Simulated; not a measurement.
# KNaCl₂: energy over two strains, part 2 of 2

How does the energy of KNaCl2 (R-3m, No. 166; 4 atoms in the cell) change over two coordinates at once? A grid of runs gives the map.

DFT PBEsol, scalar-relativistic, plane waves, PAW.

### Step 6. Point (−4.00 %, 3 %)

input.yaml reads:

```yaml
crystal:
  lattice:
    - [1.9851117509, 1.0599416356, 7.0462267318]
    - [-2.3094506788, 1.1433311973, 7.1296162936]
    - [-0.0899519851, -2.6175637458, 7.1601389916]
  atoms:
    - { symbol: K, position: [0.5, 0.5, 0.5] }
    - { symbol: Na, position: [0.0, 0.0, 0.0] }
    - { symbol: Cl, position: [0.7412724837, 0.7412724837, 0.7412724837] }
    - { symbol: Cl, position: [0.2587275163, 0.2587275163, 0.2587275163] }
basis:
  ecutwfc: 520.0
kpoints:
  mp_grid: { grid: [6, 6, 6] }
hamiltonian:
  xc: pbesol
scf:
  occupations: { method: fermi_dirac, width: 0.35 }
output:
  forces: true
  stress: true
  eigenvalues: true
```

On the command line:

```
> dft run input.yaml --threads 1 --pin off --max-ram 2048MiB --backend cpu --events-out ev --progress --plain --runs-dir out
```

Standard output, cut to the lines that bear on the results:

```text
Warning: RAYON_NUM_THREADS=1 ignored (pool sized by the plan → 1); use --threads N
[...]
band count auto-derived: 23 (N_el = 32.0; filled up to band 16; 20 by the electrons, moments and atoms)
[...]
Pseudopotentials: kind: paw
Pseudopotential: K, paw, valence charge 9, recommended cutoff 420 eV (normal), K.paw
Pseudopotential: Na, paw, valence charge 9, recommended cutoff 420 eV (normal), Na.paw
Pseudopotential: Cl, paw, valence charge 7, recommended cutoff 420 eV (normal), Cl.paw
Functional definition: PBEsol
[...]
Crystal: 4 atoms, lattice volume = 113.465 Å³
Basis set: ecut = 520 eV, 3047 PW (Γ), FFT grids on a1−a3, −a1+a2, a1, exchange–correlation on 64×64×120 points (8 copies of the dense FFT grid, shifted against one another)
Bands: 23, of which v1, the nominal top of the filled ones, is band 16 counted from 1 (15 counted from 0)
Symmetry: 2 space group operations
[...]
SCF iter   1: F=—  HF=-5120.900113 eV  |F-HF|=—  |Δ(HF+E_count)|=         —  Δρ=3.14e-3  dr2=1.46e-2  ethr=1.77e-3  ⟨swp⟩=6.6  Hψ=12297  notcnv=0
[...]
SCF iter   6: F=-5120.894589 eV  HF=-5120.894589 eV  |F-HF|=4.16e-8  |Δ(HF+E_count)|=   1.25e-6  Δρ=5.48e-6  dr2=3.31e-8  ethr=3.13e-10  ⟨swp⟩=6.3  Hψ=11907  notcnv=0
[...]
SCF converged after 6 iterations
Free energy (F): -5120.894589 eV
[...]
E sigma→0 (E₀):  -5120.892851 eV
Entropy (-TS):   -0.003476 eV (-0.869 meV/atom)
Fermi energy:    3.620269 eV
[...]
--- Forces (eV/Å), atoms counted from 1 ---
  atom   1  K      0.00000000     0.00000000     0.00000000
  atom   2  Na     0.00000000     0.00000000     0.00000000
  atom   3  Cl    -0.04688941    -0.01630845     0.02759613
  atom   4  Cl     0.04688941     0.01630845    -0.02759613
[...]
--- Stress (GPa, compression-positive) ---
       -1.294283       0.470968       0.546361
        0.470968      -1.452783       0.463835
        0.546361       0.463835      -1.488725
  P = ⅓ Tr σ = -1.4119 GPa (-14.119 kbar)
--- Band table (eV; the first three rows and the last of 112) ---
[... band rows left out ...]
[...]
```

Run time: 21 s. Hardware: 1 thread of Arm Neoverse V1, shared host; peak memory 0.57 GiB.

That is 17.6 meV/atom from the zero.

### Step 7. Grid point (1.33 %, −2 %)

Changes to input.yaml since step 6:

```diff
@@ -2,5 +2,5 @@
   lattice:
-    - [1.9851117509, 1.0599416356, 7.0462267318]
-    - [-2.3094506788, 1.1433311973, 7.1296162936]
-    - [-0.0899519851, -2.6175637458, 7.1601389916]
+    - [2.0969656094, 1.2393329125, 6.7886191968]
+    - [-1.9891229159, 1.2116058832, 6.7608921675]
+    - [0.029909035, -2.3131870671, 6.7507433704]
   atoms:
```

On the command line:

```
> dft run input.yaml --threads 1 --pin off --max-ram 2048MiB --backend cpu --events-out ev --progress --plain --runs-dir out
```

Standard output, cut to the lines that bear on the results:

```text
Warning: RAYON_NUM_THREADS=1 ignored (pool sized by the plan → 1); use --threads N
[...]
band count auto-derived: 23 (N_el = 32.0; filled up to band 16; 20 by the electrons, moments and atoms)
[...]
[... 5 set-up lines as earlier in the session ...]
[...]
Crystal: 4 atoms, lattice volume = 97.829 Å³
Basis set: ecut = 520 eV, 2645 PW (Γ), FFT grids on a1−a2, a2−a3, a3, exchange–correlation on 64×64×108 points (8 copies of the dense FFT grid, shifted against one another)
Bands: 23, of which v1, the nominal top of the filled ones, is band 16 counted from 1 (15 counted from 0)
[... 1 set-up line as earlier in the session ...]
[...]
SCF iter   1: F=—  HF=-5120.940130 eV  |F-HF|=—  |Δ(HF+E_count)|=         —  Δρ=3.59e-3  dr2=1.62e-2  ethr=1.77e-3  ⟨swp⟩=6.4  Hψ=12222  notcnv=0
[...]
SCF iter   6: F=-5120.933674 eV  HF=-5120.933674 eV  |F-HF|=2.91e-11  |Δ(HF+E_count)|=   1.26e-6  Δρ=9.07e-6  dr2=7.78e-8  ethr=3.13e-10  ⟨swp⟩=7.0  Hψ=12706  notcnv=0
[...]
SCF converged after 6 iterations
Free energy (F): -5120.933674 eV
[...]
E sigma→0 (E₀):  -5120.932878 eV
Entropy (-TS):   -0.001593 eV (-0.398 meV/atom)
Fermi energy:    4.907777 eV
[...]
--- Forces (eV/Å), atoms counted from 1 ---
  atom   1  K      0.00000000     0.00000000     0.00000000
  atom   2  Na     0.00000000     0.00000000     0.00000000
  atom   3  Cl     0.01822409     0.00798026    -0.03998319
  atom   4  Cl    -0.01822409    -0.00798026     0.03998319
[...]
--- Stress (GPa, compression-positive) ---
        1.409571      -0.298931      -0.396366
       -0.298931       1.638197      -0.283096
       -0.396366      -0.283096       1.584665
  P = ⅓ Tr σ = 1.5441 GPa (15.441 kbar)
--- Band table (eV; the first three rows and the last of 112) ---
[... band rows left out ...]
[...]
```

Wall time 17 s (1 thread of Arm Neoverse V1, shared host); peak memory 0.53 GiB.

On the map this point reads 7.8 meV/atom.

### Step 8. The run at (1.33 %, 2 %)

Changes to input.yaml since step 7:

```diff
@@ -2,5 +2,5 @@
   lattice:
-    - [2.0969656094, 1.2393329125, 6.7886191968]
-    - [-1.9891229159, 1.2116058832, 6.7608921675]
-    - [0.029909035, -2.3131870671, 6.7507433704]
+    - [2.1803551711, 1.2874778984, 7.0648131387]
+    - [-2.0725124776, 1.2597508691, 7.0370861095]
+    - [0.029909035, -2.409477039, 7.0269373124]
   atoms:
```

On the command line:

```
> dft run input.yaml --threads 1 --pin off --max-ram 2048MiB --backend cpu --events-out ev --progress --plain --runs-dir out
```

Standard output, cut to the lines that bear on the results:

```text
Warning: RAYON_NUM_THREADS=1 ignored (pool sized by the plan → 1); use --threads N
[...]
band count auto-derived: 23 (N_el = 32.0; filled up to band 16; 20 by the electrons, moments and atoms)
[...]
[... 5 set-up lines as earlier in the session ...]
[...]
Crystal: 4 atoms, lattice volume = 110.305 Å³
Basis set: ecut = 520 eV, 2943 PW (Γ), FFT grids on a1−a2, a2−a3, a3, exchange–correlation on 64×64×120 points (8 copies of the dense FFT grid, shifted against one another)
Bands: 23, of which v1, the nominal top of the filled ones, is band 16 counted from 1 (15 counted from 0)
[... 1 set-up line as earlier in the session ...]
[...]
SCF iter   1: F=—  HF=-5120.944254 eV  |F-HF|=—  |Δ(HF+E_count)|=         —  Δρ=3.23e-3  dr2=1.50e-2  ethr=1.77e-3  ⟨swp⟩=6.6  Hψ=12335  notcnv=0
[...]
SCF iter   6: F=-5120.938633 eV  HF=-5120.938633 eV  |F-HF|=4.62e-8  |Δ(HF+E_count)|=   1.05e-6  Δρ=5.35e-6  dr2=2.89e-8  ethr=3.13e-10  ⟨swp⟩=6.1  Hψ=11828  notcnv=0
[...]
SCF converged after 6 iterations
Free energy (F): -5120.938633 eV
[...]
E sigma→0 (E₀):  -5120.937138 eV
Entropy (-TS):   -0.002992 eV (-0.748 meV/atom)
Fermi energy:    3.849702 eV
[...]
--- Forces (eV/Å), atoms counted from 1 ---
  atom   1  K      0.00000000     0.00000000     0.00000000
  atom   2  Na     0.00000000     0.00000000     0.00000000
  atom   3  Cl     0.01372708     0.00551376     0.02309639
  atom   4  Cl    -0.01372708    -0.00551376    -0.02309639
[...]
--- Stress (GPa, compression-positive) ---
       -1.105515      -0.153902      -0.182345
       -0.153902      -1.051424      -0.155737
       -0.182345      -0.155737      -1.187084
  P = ⅓ Tr σ = -1.1147 GPa (-11.147 kbar)
--- Band table (eV; the first three rows and the last of 112) ---
[... band rows left out ...]
[...]
```

Run time: 19 s. Hardware: 1 thread of Arm Neoverse V1, shared host; peak memory 0.56 GiB.

On the map this point reads 6.6 meV/atom.

### Step 9. Point (1.33 %, 0 %)

Changes to input.yaml since step 8:

```diff
@@ -2,5 +2,5 @@
   lattice:
-    - [2.1803551711, 1.2874778984, 7.0648131387]
-    - [-2.0725124776, 1.2597508691, 7.0370861095]
-    - [0.029909035, -2.409477039, 7.0269373124]
+    - [2.1386603903, 1.2634054055, 6.9267161677]
+    - [-2.0308176967, 1.2356783762, 6.8989891385]
+    - [0.029909035, -2.3613320531, 6.8888403414]
   atoms:
```

On the command line:

```
> dft run input.yaml --threads 1 --pin off --max-ram 2048MiB --backend cpu --events-out ev --progress --plain --runs-dir out
```

Standard output, cut to the lines that bear on the results:

```text
[...]
SCF converged after 7 iterations
Free energy (F): -5120.961792 eV
[...]
E sigma→0 (E₀):  -5120.960696 eV
Entropy (-TS):   -0.002191 eV (-0.548 meV/atom)
Fermi energy:    4.355398 eV
[...]
--- Forces (eV/Å), atoms counted from 1 ---
  atom   1  K      0.00000000     0.00000000     0.00000000
  atom   2  Na     0.00000000     0.00000000     0.00000000
  atom   3  Cl     0.01576330     0.00663549    -0.00490447
  atom   4  Cl    -0.01576330    -0.00663549     0.00490447
[...]
--- Stress (GPa, compression-positive) ---
       -0.041578      -0.216981      -0.274957
       -0.216981       0.087095      -0.211321
       -0.274957      -0.211321      -0.015258
  P = ⅓ Tr σ = 0.0101 GPa (0.101 kbar)
--- Band table (eV; the first three rows and the last of 112) ---
  k-point 0: bands = ["-47.4393", "-25.8972", "-19.5383", "-19.5141", "-19.5118", "-11.2462", "-11.2293", "-9.4274", "-9.4244", "-9.2167", "-0.3910", "0.8060", "0.8240", "1.1224", "1.1431", "1.1532", "6.1347", "8.3784", "9.1841", "10.0158", "10.1191", "11.0764", "11.1917"]
[...]
```

Wall time 21 s (1 thread of Arm Neoverse V1, shared host); peak memory 0.55 GiB.

Energy on the map's scale: 0.8 meV/atom.

### Step 10. The run at (−4.00 %, 2 %)

Changes to input.yaml since step 9:

```diff
@@ -2,5 +2,5 @@
   lattice:
-    - [2.1386603903, 1.2634054055, 6.9267161677]
-    - [-2.0308176967, 1.2356783762, 6.8989891385]
-    - [0.029909035, -2.3613320531, 6.8888403414]
+    - [1.9642643604, 1.0479053891, 6.9771782464]
+    - [-2.2886032883, 1.1312949508, 7.0605678081]
+    - [-0.0899519851, -2.5934912528, 7.0910905061]
   atoms:
```

On the command line:

```
> dft run input.yaml --threads 1 --pin off --max-ram 2048MiB --backend cpu --events-out ev --progress --plain --runs-dir out
```

Standard output, cut to the lines that bear on the results:

```text
[...]
SCF converged after 6 iterations
Free energy (F): -5120.918470 eV
[...]
E sigma→0 (E₀):  -5120.916972 eV
Entropy (-TS):   -0.002997 eV (-0.749 meV/atom)
Fermi energy:    3.856121 eV
[...]
--- Forces (eV/Å), atoms counted from 1 ---
  atom   1  K      0.00000000     0.00000000     0.00000000
  atom   2  Na     0.00000000     0.00000000     0.00000000
  atom   3  Cl    -0.05034241    -0.01780661     0.01500291
  atom   4  Cl     0.05034241     0.01780661    -0.01500291
[...]
--- Stress (GPa, compression-positive) ---
       -0.793869       0.559642       0.676309
        0.559642      -1.055791       0.541102
        0.676309       0.541102      -1.011180
  P = ⅓ Tr σ = -0.9536 GPa (-9.536 kbar)
--- Band table (eV; the first three rows and the last of 112) ---
  k-point 0: bands = ["-47.9798", "-26.4279", "-20.0745", "-20.0546", "-20.0471", "-11.5642", "-11.5599", "-9.9638", "-9.9558", "-9.7639", "-0.6715", "0.4138", "0.4694", "0.6912", "0.7289", "0.7650", "5.5287", "7.8453", "8.6635", "9.4759", "9.7636", "10.4660", "10.7653"]
[...]
```

Run time: 18 s. Hardware: 1 thread of Arm Neoverse V1, shared host; peak memory 0.56 GiB.

On the map this point reads 11.6 meV/atom.

### Step 11. The run at (−2.67 %, 3 %)

Changes to input.yaml since step 10:

```diff
@@ -2,5 +2,5 @@
   lattice:
-    - [1.9642643604, 1.0479053891, 6.9771782464]
-    - [-2.2886032883, 1.1312949508, 7.0605678081]
-    - [-0.0899519851, -2.5934912528, 7.0910905061]
+    - [2.0390330976, 1.1197223931, 7.0680943504]
+    - [-2.255529332, 1.1753849255, 7.1237568829]
+    - [-0.06004295, -2.5716465029, 7.1441307838]
   atoms:
```

On the command line:

```
> dft run input.yaml --threads 1 --pin off --max-ram 2048MiB --backend cpu --events-out ev --progress --plain --runs-dir out
```

Standard output, cut to the lines that bear on the results:

```text
[...]
SCF converged after 6 iterations
Free energy (F): -5120.905135 eV
[...]
E sigma→0 (E₀):  -5120.903398 eV
Entropy (-TS):   -0.003476 eV (-0.869 meV/atom)
Fermi energy:    3.616277 eV
[...]
--- Forces (eV/Å), atoms counted from 1 ---
  atom   1  K      0.00000000     0.00000000     0.00000000
  atom   2  Na     0.00000000     0.00000000     0.00000000
  atom   3  Cl    -0.02980962    -0.01063569     0.03217608
  atom   4  Cl     0.02980962     0.01063569    -0.03217608
[...]
--- Stress (GPa, compression-positive) ---
       -1.415534       0.297839       0.341854
        0.297839      -1.502035       0.297185
        0.341854       0.297185      -1.586702
  P = ⅓ Tr σ = -1.5014 GPa (-15.014 kbar)
--- Band table (eV; the first three rows and the last of 112) ---
  k-point 0: bands = ["-48.2562", "-26.6977", "-20.3482", "-20.3283", "-20.3229", "-11.7152", "-11.7105", "-10.2323", "-10.2259", "-10.0476", "-0.8019", "0.2475", "0.2811", "0.5050", "0.5316", "0.5525", "5.2404", "7.5865", "8.4096", "9.2971", "9.4831", "10.2746", "10.4708"]
[...]
```

Wall time 19 s (1 thread of Arm Neoverse V1, shared host); peak memory 0.57 GiB.

Energy on the map's scale: 14.9 meV/atom.

### Step 12. Grid point (−2.67 %, −2 %)

Changes to input.yaml since step 11:

```diff
@@ -2,5 +2,5 @@
   lattice:
-    - [2.0390330976, 1.1197223931, 7.0680943504]
-    - [-2.255529332, 1.1753849255, 7.1237568829]
-    - [-0.06004295, -2.5716465029, 7.1441307838]
+    - [1.9347961455, 1.0595411607, 6.7228519229]
+    - [-2.1512923798, 1.1152036931, 6.7785144554]
+    - [-0.06004295, -2.4512840381, 6.7988883563]
   atoms:
```

On the command line:

```
> dft run input.yaml --threads 1 --pin off --max-ram 2048MiB --backend cpu --events-out ev --progress --plain --runs-dir out
```

Standard output:

```text
[... 37 lines left out ...]
SCF 1 converged in 6 iterations: F = -5120.919376 eV  dr2 = 9.76e-8
SCF converged after 6 iterations
Free energy (F): -5120.919376 eV
Harris-Foulkes:  -5120.919376 eV  (|F-HF|=2.51e-8)
Internal energy: -5120.917776 eV  (E = F + TS)
E sigma→0 (E₀):  -5120.918576 eV
Entropy (-TS):   -0.001600 eV (-0.400 meV/atom)
Fermi energy:    4.910116 eV
--- Per-component energies (eV) ---
  E_band       = -343.324976
  E_kinetic    = 699.745240
  E_local      = -2317.115568  (includes V_loc(G=0)·N_el)
  E_nonlocal   = 187.431203
  E_hartree    = 804.196004
  E_xc         = -385.709597
  E_vxc        = -458.583246  (∫ρ·V_xc dr)
  E_paw        = -2299.070098  (= ΣΔE_a)
  E_vpaw       = -63.186610  (= ΣTr[D̂ρ^β])
  E_aug_tail   = 0.000050  (compensation charges beyond the density's cutoff)
  E_ewald      = -1810.714453
  E_core_change = 0.319443  (= ΣΔE_core)
  E_smearing   = -0.001600  (= −TS)
  E_closure    = 0.000000  (closes the sum)
  Σ components = -5120.919376   (vs F -5120.919376, Δ=0.00e0)
--- Forces (eV/Å), atoms counted from 1 ---
  atom   1  K      0.00000000     0.00000000     0.00000000
  atom   2  Na     0.00000000     0.00000000     0.00000000
  atom   3  Cl    -0.04302947    -0.01661619    -0.04452235
  atom   4  Cl     0.04302947     0.01661619     0.04452235
  max |Σ_I F_I| component: 0.00e0 eV/Å
--- Stress (GPa, compression-positive) ---
        1.887181       0.674823       0.898796
        0.674823       1.348288       0.625006
        0.898796       0.625006       1.690606
  P = ⅓ Tr σ = 1.6420 GPa (16.420 kbar)
--- Band table (eV; the first three rows and the last of 112) ---
  k-point 0: bands = ["-46.8437", "-25.3113", "-18.9494", "-18.9228", "-18.9195", "-10.8942", "-10.8751", "-8.8388", "-8.8353", "-8.5963", "-0.0786", "1.2078", "1.2541", "1.5762", "1.6036", "1.6406", "6.8151", "8.9626", "9.7275", "10.4543", "10.6830", "11.5597", "11.8100"]
  k-point 1: bands = ["-46.8436", "-25.3059", "-18.9481", "-18.9272", "-18.9205", "-10.8755", "-10.8217", "-8.8529", "-8.8514", "-8.6496", "0.0850", "1.0107", "1.1632", "1.1745", "1.5140", "1.5326", "7.5433", "9.2366", "9.8775", "10.5201", "10.9918", "11.4063", "11.8491"]
  k-point 2: bands = ["-46.8434", "-25.2950", "-18.9456", "-18.9361", "-18.9222", "-10.8392", "-10.7085", "-8.9092", "-8.8823", "-8.7277", "0.2539", "0.5314", "0.7384", "1.0436", "1.3280", "1.4078", "8.8065", "8.9841", "10.4940", "10.6842", "11.1635", "11.9065", "12.2355"]
  k-point 111: bands = ["-46.8437", "-25.3113", "-18.9493", "-18.9228", "-18.9195", "-11.0727", "-10.6708", "-8.8389", "-8.8354", "-8.6295", "0.4467", "0.8842", "1.3749", "1.3872", "1.4320", "1.4407", "8.2057", "8.2434", "9.1664", "10.6932", "10.9060", "11.3008", "11.5517"]
```

Wall time 17 s (1 thread of Arm Neoverse V1, shared host); peak memory 0.53 GiB.

Energy on the map's scale: 11.4 meV/atom.

### Step 13. Grid point (−2.67 %, 0 %)

Changes to input.yaml since step 12:

```diff
@@ -2,5 +2,5 @@
   lattice:
-    - [1.9347961455, 1.0595411607, 6.7228519229]
-    - [-2.1512923798, 1.1152036931, 6.7785144554]
-    - [-0.06004295, -2.4512840381, 6.7988883563]
+    - [1.9764909263, 1.0836136536, 6.8609488939]
+    - [-2.1929871607, 1.1392761861, 6.9166114264]
+    - [-0.06004295, -2.499429024, 6.9369853273]
   atoms:
```

On the command line:

```
> dft run input.yaml --threads 1 --pin off --max-ram 2048MiB --backend cpu --events-out ev --progress --plain --runs-dir out
```

Standard output, cut to the lines that bear on the results:

```text
[...]
SCF converged after 6 iterations
Free energy (F): -5120.951310 eV
[...]
E sigma→0 (E₀):  -5120.950212 eV
Entropy (-TS):   -0.002195 eV (-0.549 meV/atom)
Fermi energy:    4.357775 eV
[...]
--- Forces (eV/Å), atoms counted from 1 ---
  atom   1  K      0.00000000     0.00000000     0.00000000
  atom   2  Na     0.00000000     0.00000000     0.00000000
  atom   3  Cl    -0.03697563    -0.01389523    -0.00858215
  atom   4  Cl     0.03697563     0.01389523     0.00858215
[...]
--- Stress (GPa, compression-positive) ---
        0.254768       0.494184       0.630319
        0.494184      -0.063087       0.468478
        0.630319       0.468478       0.067838
  P = ⅓ Tr σ = 0.0865 GPa (0.865 kbar)
--- Band table (eV; the first three rows and the last of 112) ---
  k-point 0: bands = ["-47.4333", "-25.8913", "-19.5326", "-19.5094", "-19.5050", "-11.2453", "-11.2310", "-9.4228", "-9.4182", "-9.2079", "-0.3906", "0.7960", "0.8366", "1.1153", "1.1422", "1.1708", "6.1369", "8.3807", "9.1838", "9.9693", "10.1795", "11.0206", "11.2487"]
[...]
```

Wall time 18 s (1 thread of Arm Neoverse V1, shared host); peak memory 0.54 GiB.

That is 3.4 meV/atom from the zero.

### Step 14. The map

49 points were computed. Energies in meV/atom, from the relaxed crystal:

```tsv
equal normal strain along x, y and z (%) ↓, equal engineering shear yz, xz and xy (%) →	−4.00	−2.67	−1.33	0.00	1.33	2.67	4.00
3	17.6	14.9	13.4	13.0	13.4	14.7	16.7
2	11.6	8.4	6.6	6.0	6.6	8.1	10.6
1	8.3	4.5	2.3	1.6	2.2	4.1	7.1
0	7.9	3.4	0.8	0.0	0.8	3.0	6.6
−1	10.8	5.6	2.5	1.6	2.5	5.1	9.3
−2	17.5	11.4	7.9	6.7	7.8	10.9	15.8
−3	28.3	21.2	17.2	15.9	17.1	20.7	26.5
```

The pressure (GPa) at each point:

| equal normal strain along x, y and z (%) ↓, equal engineering shear yz, xz and xy (%) → | −4.00 | −2.67 | −1.33 | 0.00 | 1.33 | 2.67 | 4.00 |
| --- | --- | --- | --- | --- | --- | --- | --- |
| 3 | −1.41 | −1.50 | −1.55 | −1.57 | −1.55 | −1.51 | −1.43 |
| 2 | −0.95 | −1.05 | −1.11 | −1.13 | −1.11 | −1.06 | −0.97 |
| 1 | −0.41 | −0.53 | −0.60 | −0.62 | −0.60 | −0.54 | −0.44 |
| 0 | 0.22 | 0.09 | 0.01 | −0.01 | 0.01 | 0.08 | 0.19 |
| −1 | 0.95 | 0.81 | 0.72 | 0.69 | 0.72 | 0.80 | 0.92 |
| −2 | 1.81 | 1.64 | 1.54 | 1.51 | 1.54 | 1.63 | 1.78 |
| −3 | 2.80 | 2.61 | 2.50 | 2.47 | 2.50 | 2.60 | 2.77 |

### Step 15. Results

This closing draws on all 2 parts. Changes of volume or cell count from the first structure of part 1.

| quantity | value |
| --- | --- |
| relaxed cell (conventional) | a = 4.169 Å, b = 4.169 Å, c = 20.715 Å, α = 90.00°, β = 90.00°, γ = 120.00° |
| space group (0.01 Å) | R-3m (No. 166) |
| volume | 25.99 Å³/atom |
| lowest point | (0.00 %, 0 %), 0.0 meV/atom |
| highest computed point | (−4.00 %, −3 %), 28.3 meV/atom above the lowest |
| pressure (GPa) | −1.57 at (0.00 %, 3 %) to 2.80 at (−4.00 %, −3 %); −0.01 at the lowest point |
| time for all points | 14 min on 1 thread, shared host |

In words: The cell shrank by 0.8 % in volume on relaxing. The lowest computed point is at (0.00 %, 0 %), which is the relaxed crystal itself. No other kind of well shows on this grid. The highest computed point, (−4.00 %, −3 %), lies 28.3 meV/atom above the lowest. Round the minimum the two coordinates are nearly uncoupled. The curvatures of the interpolated surface at the minimum, over the volume, give stiffnesses of about 55 and 200 GPa for the two patterns (per unit amplitude as drawn, so not the usual moduli), with the ions clamped; on a grid this wide they are rough. A rigid map gives upper bounds: relaxing the other coordinates can only lower a point.
